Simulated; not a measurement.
**CuI: response to strain**

Aim: deform CuI (equal xy, yz and zx engineering shear strains of -1 %) and compute stress, forces and field gradients with LAPW, PAW and all-electron datasets made for the crystal.

Computed with an electronic-structure code (DFT PBE, scalar-relativistic, unless a step's input says otherwise).

### Step 1. The structure to begin with

Symmetry: Cmcm, No. 63, orthorhombic system. The conventional cell has a = 7.466 Å, b = 7.422 Å, c = 4.307 Å, α = 90.00°, β = 90.00°, γ = 90.00°. Cu (site symmetry m2m) is surrounded by 2 Cu at 2.46 Å and 3 I at 2.58 to 2.59 Å. Around I (site symmetry m2m) lie 3 Cu at 2.58 to 2.59 Å.

As a file:

```cif
data_structure
_symmetry_space_group_name_H-M 'Cmcm'
_symmetry_Int_Tables_number 63
_cell_length_a 7.4663
_cell_length_b 7.4222
_cell_length_c 4.3070
_cell_angle_alpha 90.000
_cell_angle_beta 90.000
_cell_angle_gamma 90.000
_cell_volume 238.68
loop_
_atom_site_label
_atom_site_type_symbol
_atom_site_symmetry_multiplicity
_atom_site_Wyckoff_symbol
_atom_site_fract_x
_atom_site_fract_y
_atom_site_fract_z
_atom_site_occupancy
Cu1 Cu 4 c 0.50000 0.07956 0.75000 1
I1 I 4 c 0.50000 0.72996 0.75000 1
```

The file gives the conventional cell by its symmetry; the runs use the cell typed in the input.

Atoms are numbered in the order of the input: Cu1, Cu2, I3, I4.

### Step 2. The deformed structure

Space group Cmcm before, P-1 after.

### Step 3. All-electron LAPW

Input file input.yaml:

```yaml
crystal:
  lattice:
    - [3.7517230218, -3.729752208, -0.0001104061]
    - [3.7146121582, 3.692420532, -0.0372212698]
    - [-0.0215349884, -0.0215349884, 4.30699767]
  atoms:
    - { symbol: Cu, position: [0.42043883, 0.57956117, 0.75] }
    - { symbol: Cu, position: [0.57956117, 0.42043883, 0.25] }
    - { symbol: I, position: [0.77004268, 0.22995732, 0.75] }
    - { symbol: I, position: [0.22995732, 0.77004268, 0.25] }
kpoints:
  mp_grid: { grid: [5, 5, 6] }
  band_path:
    path:
      - [0.0, 0.0, 0.0]
      - [0.0, 0.0, -0.5]
      - [0.5, 0.0, 0.0]
      - [0.0, 0.0, 0.0]
      - [0.0, -0.5, 0.0]
      - [-0.5, -0.5, 0.5]
      - [0.0, 0.0, 0.0]
      - [-0.5, -0.5, 0.0]
      - [0.0, -0.5, 0.5]
    npoints: 5
scf:
  occupations: { method: fermi_dirac, width: 0.02 }
hamiltonian:
  xc: pbe
  pseudopotentials: { kind: all_electron, lapw: { basis_error: 0.0005 } }
output:
  forces: true
  stress: true
  eigenvalues: true
```

Launch:

```
dft run input.yaml --threads 1 --pin off --max-ram 4096MiB --backend cpu --events-out ev --progress --plain --runs-dir out
```

What it wrote:

```text
LAPW: plane waves up to 9.605 Å⁻¹, error target 5.0e-4 eV per atom; small_component_spin mean_spin; Cu in spheres of 1.223 Å, 19 of its electrons in bands, Dirac shells []; I in spheres of 1.254 Å, 25 of its electrons in bands, Dirac shells []
Engine: dft
Pseudopotentials: kind: all_electron
Pseudopotential: Cu, LAPW, valence charge 19, Koelling and Harmon's equation, gaussian nucleus
Pseudopotential: I, LAPW, valence charge 25, Koelling and Harmon's equation, gaussian nucleus
Functional definition: PBE
  parameter kappa = 0.804
  parameter beta = 0.06672455060314922
  exchange = pbe_x(kappa = kappa, mu = beta*pi^2/3)
  correlation = pbe_c(beta = beta)
Crystal: 4 atoms, lattice volume = 119.330 Å³
Basis set: ecut = 351.4605191765611 eV, 1793 PW (Γ), exchange–correlation at level 2
Bands: 53, of which v1, the nominal top of the filled ones, is band 44 counted from 1 (43 counted from 0)
Symmetry: 2 space group operations
Space group: P-1 (ITA 2), of the structure as read, at distance tolerance 4.9e-5 Å
k-points: 76 of 150
Non-local potential: Cu, projectors of the file, none
Non-local potential: I, projectors of the file, none
Initial density: superposition of atomic densities (chi_scale 0.1, normalization cell, long waves kept (reshape's long-wave potential 0.04 eV rms))
Initial wavefunctions: plane waves of lowest kinetic energy (no species holds an atomic orbital)
Functional: x = pbe(κ = 0.804, μ = 0.2195149727645171), c = pbe(β = 0.06672455060314922)
iter 1 solved again at ethr=6.64e-4 eV; its pass at ethr=1.00e-1 eV (dr2=5.84e-1 eV) is discarded
SCF iter   1: F=—  HF=-477353.416361 eV  |F-HF|=—  |Δ(HF+E_count)|=         —  Δρ=2.03e-2  dr2=5.87e-1  ethr=6.64e-4  ⟨swp⟩=2.1  Hψ=26977  notcnv=0
preconditioner: auto → Resta (q_TF=auto, 2.593 Å⁻¹)  ε∞=6.3  [insulator: Δε(μ)=0.330 eV  Ē_g=8.850 eV  σ=0.020 eV  W_gap=1.00  n_scr=30 (ndim 8)  ℏωp=20.4 eV  f_vac=0.240  D(μ)=0.00/eV (n_scr^D=0)  ε∞_Penn≈6.3]
SCF iter   2: F=—  HF=-477354.355371 eV  |F-HF|=—  |Δ(HF+E_count)|=   9.39e-1  Δρ=1.46e-2  dr2=6.97e-1  ethr=6.64e-4  ⟨swp⟩=3.0  Hψ=13680  notcnv=0
SCF iter   3: F=—  HF=-477352.884823 eV  |F-HF|=—  |Δ(HF+E_count)|=    1.47e0  Δρ=7.65e-3  dr2=1.86e-1  ethr=6.64e-4  ⟨swp⟩=3.0  Hψ=12329  notcnv=0
SCF iter   4: F=—  HF=-477352.743086 eV  |F-HF|=—  |Δ(HF+E_count)|=   1.42e-1  Δρ=3.85e-3  dr2=2.43e-2  ethr=2.12e-4  ⟨swp⟩=3.0  Hψ=12785  notcnv=0
SCF iter   5: F=—  HF=-477352.729757 eV  |F-HF|=—  |Δ(HF+E_count)|=         —  Δρ=1.18e-3  dr2=2.68e-3  ethr=2.77e-5  ⟨swp⟩=2.0  Hψ=11780  notcnv=0
the basis was enlarged: its passes take 739.9 KiB over the memory plan, 1 of 1 planned eigensolver slots
iter 6 solved again at ethr=1.90e-7 eV; its pass at ethr=3.04e-6 eV (dr2=1.68e-4 eV) is discarded
SCF iter   6: F=—  HF=-477352.728290 eV  |F-HF|=—  |Δ(HF+E_count)|=   1.47e-3  Δρ=2.62e-4  dr2=1.67e-4  ethr=1.90e-7  ⟨swp⟩=2.0  Hψ=20325  notcnv=0
SCF iter   7: F=—  HF=-477352.728381 eV  |F-HF|=—  |Δ(HF+E_count)|=   9.14e-5  Δρ=1.30e-4  dr2=4.52e-5  ethr=1.90e-7  ⟨swp⟩=3.0  Hψ=11614  notcnv=0
SCF iter   8: F=—  HF=-477352.728433 eV  |F-HF|=—  |Δ(HF+E_count)|=   5.13e-5  Δρ=5.44e-5  dr2=8.83e-6  ethr=5.14e-8  ⟨swp⟩=3.0  Hψ=12001  notcnv=0
SCF iter   9: F=—  HF=-477352.728436 eV  |F-HF|=—  |Δ(HF+E_count)|=   3.29e-6  Δρ=2.28e-5  dr2=1.44e-6  ethr=1.00e-8  ⟨swp⟩=3.0  Hψ=11971  notcnv=0
SCF iter  10: F=—  HF=-477352.728436 eV  |F-HF|=—  |Δ(HF+E_count)|=   2.25e-7  Δρ=3.44e-6  dr2=1.59e-8  ethr=1.64e-9  ⟨swp⟩=3.0  Hψ=12237  notcnv=0
SCF iter  11: F=-477352.728436 eV  HF=-477352.728436 eV  |F-HF|=1.89e-8  |Δ(HF+E_count)|=   9.60e-9  Δρ=1.51e-6  dr2=4.71e-9  ethr=1.81e-11  ⟨swp⟩=3.0  Hψ=12312  notcnv=0
SCF 1 converged in 11 iterations: F = -477352.728436 eV  dr2 = 4.71e-9
NSCF: frozen V_eff on 41 k-points
SCF converged after 11 iterations
Free energy (F): -477352.728436 eV
Harris-Foulkes:  -477352.728436 eV  (|F-HF|=1.89e-8)
Internal energy: -477352.728436 eV  (E = F + TS)
E sigma→0 (E₀):  -477352.728436 eV
Fermi energy:    8.908008 eV
--- Per-component energies (eV) ---
  E_band       = -3774.206513
  E_kinetic    = 501506.506616
  E_xc         = -13563.373632
  E_electrostatic = -965295.861420  (all electrons and nuclei)
  E_smearing   = -0.000000  (= −TS)
  E_closure    = 0.000000  (closes the sum)
  E_atoms      = -477341.821958  (free atoms, spherical and without spin; not in F)
  Σ components = -477352.728436   (vs F -477352.728436, Δ=0.00e0)
  Basis errors (estimates in eV, not in F): energy 2.5e-4 per atom: plane waves 2.3e-4 (1.3e-4 summed), levels above the bands 2.5e-145, relativity 1.2e-8, radial functions 2.1e-5, core shells 5.4e-8; eigenvalues (radial functions only) 4.3e-7; not estimated: angular momenta, meshes, grids; target (lapw.basis_error) 5.0e-4; muffin-tin radii Cu 1.223 Å, I 1.254 Å
--- Forces (eV/Å), atoms counted from 1 ---
  atom   1  Cu     0.00415152     0.10734066    -0.02002957
  atom   2  Cu    -0.00415152    -0.10734066     0.02002957
  atom   3  I     -0.00061225    -0.14055504    -0.06046996
  atom   4  I      0.00061225     0.14055504     0.06046996
  max |Σ_I F_I| component: 0.00e0 eV/Å
--- Stress (GPa, compression-positive) ---
        0.895863      -0.018076       0.053762
       -0.018076       1.592351       0.341646
        0.053762       0.341646       1.575036
  P = ⅓ Tr σ = 1.3544 GPa (13.544 kbar)
--- Band table (eV; the first three rows and the last of 76) ---
  k-point 0: bands = ["-167.4338", "-167.4338", "-114.4779", "-114.4779", "-114.4402", "-114.4402", "-114.3576", "-114.3576", "-103.6046", "-103.5961", "-61.0924", "-61.0530", "-61.0388", "-61.0232", "-60.9260", "-60.9178", "-37.2804", "-37.2803", "-37.2795", "-37.2789", "-37.2022", "-37.2020", "-37.1709", "-37.1706", "-37.1585", "-37.1579", "-5.4739", "-4.7325", "2.8111", "4.1548", "4.3775", "4.4469", "4.5284", "5.7222", "5.8351", "6.0554", "6.1534", "6.2467", "6.4764", "6.5460", "6.6049", "6.9129", "7.4690", "8.3978", "9.4172", "10.1288", "10.8281", "13.0173", "13.4738", "14.6699", "16.5822", "16.9027", "16.9173"]
  k-point 1: bands = ["-167.4338", "-167.4338", "-114.4779", "-114.4779", "-114.4402", "-114.4402", "-114.3576", "-114.3576", "-103.6040", "-103.5966", "-61.0901", "-61.0560", "-61.0375", "-61.0238", "-60.9254", "-60.9184", "-37.2804", "-37.2803", "-37.2795", "-37.2790", "-37.2022", "-37.2020", "-37.1709", "-37.1706", "-37.1584", "-37.1579", "-5.3817", "-4.7288", "2.9234", "4.1244", "4.1501", "4.2648", "4.5149", "5.5509", "5.8229", "5.8379", "6.1761", "6.1990", "6.3567", "6.5660", "6.8812", "6.8965", "7.3382", "7.7353", "10.1063", "10.3466", "11.6375", "13.3535", "13.6504", "15.0140", "15.0744", "15.6148", "16.7211"]
  k-point 2: bands = ["-167.4338", "-167.4338", "-114.4779", "-114.4779", "-114.4402", "-114.4402", "-114.3576", "-114.3576", "-103.6024", "-103.5982", "-61.0838", "-61.0635", "-61.0342", "-61.0259", "-60.9239", "-60.9198", "-37.2803", "-37.2802", "-37.2795", "-37.2792", "-37.2022", "-37.2020", "-37.1709", "-37.1707", "-37.1582", "-37.1579", "-5.1509", "-4.7602", "3.0239", "3.4202", "3.9676", "4.3163", "4.7050", "5.3877", "5.5777", "5.9178", "6.1497", "6.2933", "6.4346", "6.5035", "6.8107", "6.8192", "6.9691", "7.0097", "11.0342", "11.1409", "12.2484", "13.7674", "14.2486", "14.6204", "14.7344", "14.9509", "15.2630"]
  k-point 75: bands = ["-167.4338", "-167.4338", "-114.4779", "-114.4779", "-114.4402", "-114.4402", "-114.3576", "-114.3576", "-103.6040", "-103.5966", "-61.0901", "-61.0560", "-61.0375", "-61.0238", "-60.9254", "-60.9184", "-37.2805", "-37.2802", "-37.2796", "-37.2789", "-37.2022", "-37.2020", "-37.1709", "-37.1706", "-37.1582", "-37.1581", "-5.0930", "-4.9908", "2.8484", "3.5609", "4.3189", "4.4041", "4.6589", "5.4607", "5.5751", "5.9573", "6.1088", "6.1449", "6.2099", "6.5284", "6.7030", "6.9493", "7.2090", "7.6038", "11.2376", "11.8604", "12.1691", "12.8737", "13.3392", "13.9885", "15.7249", "16.0848", "16.2016"]
```

Run time: 2.5 min. Hardware: 1 thread of Intel Xeon Platinum 8488C (Sapphire Rapids), shared host; peak memory 1.2 GiB.

In short: pressure 1.35 GPa; gap 1.02 eV, direct at Γ; largest force 0.153 eV/Å.

(Part 1 of 2 ends here.)
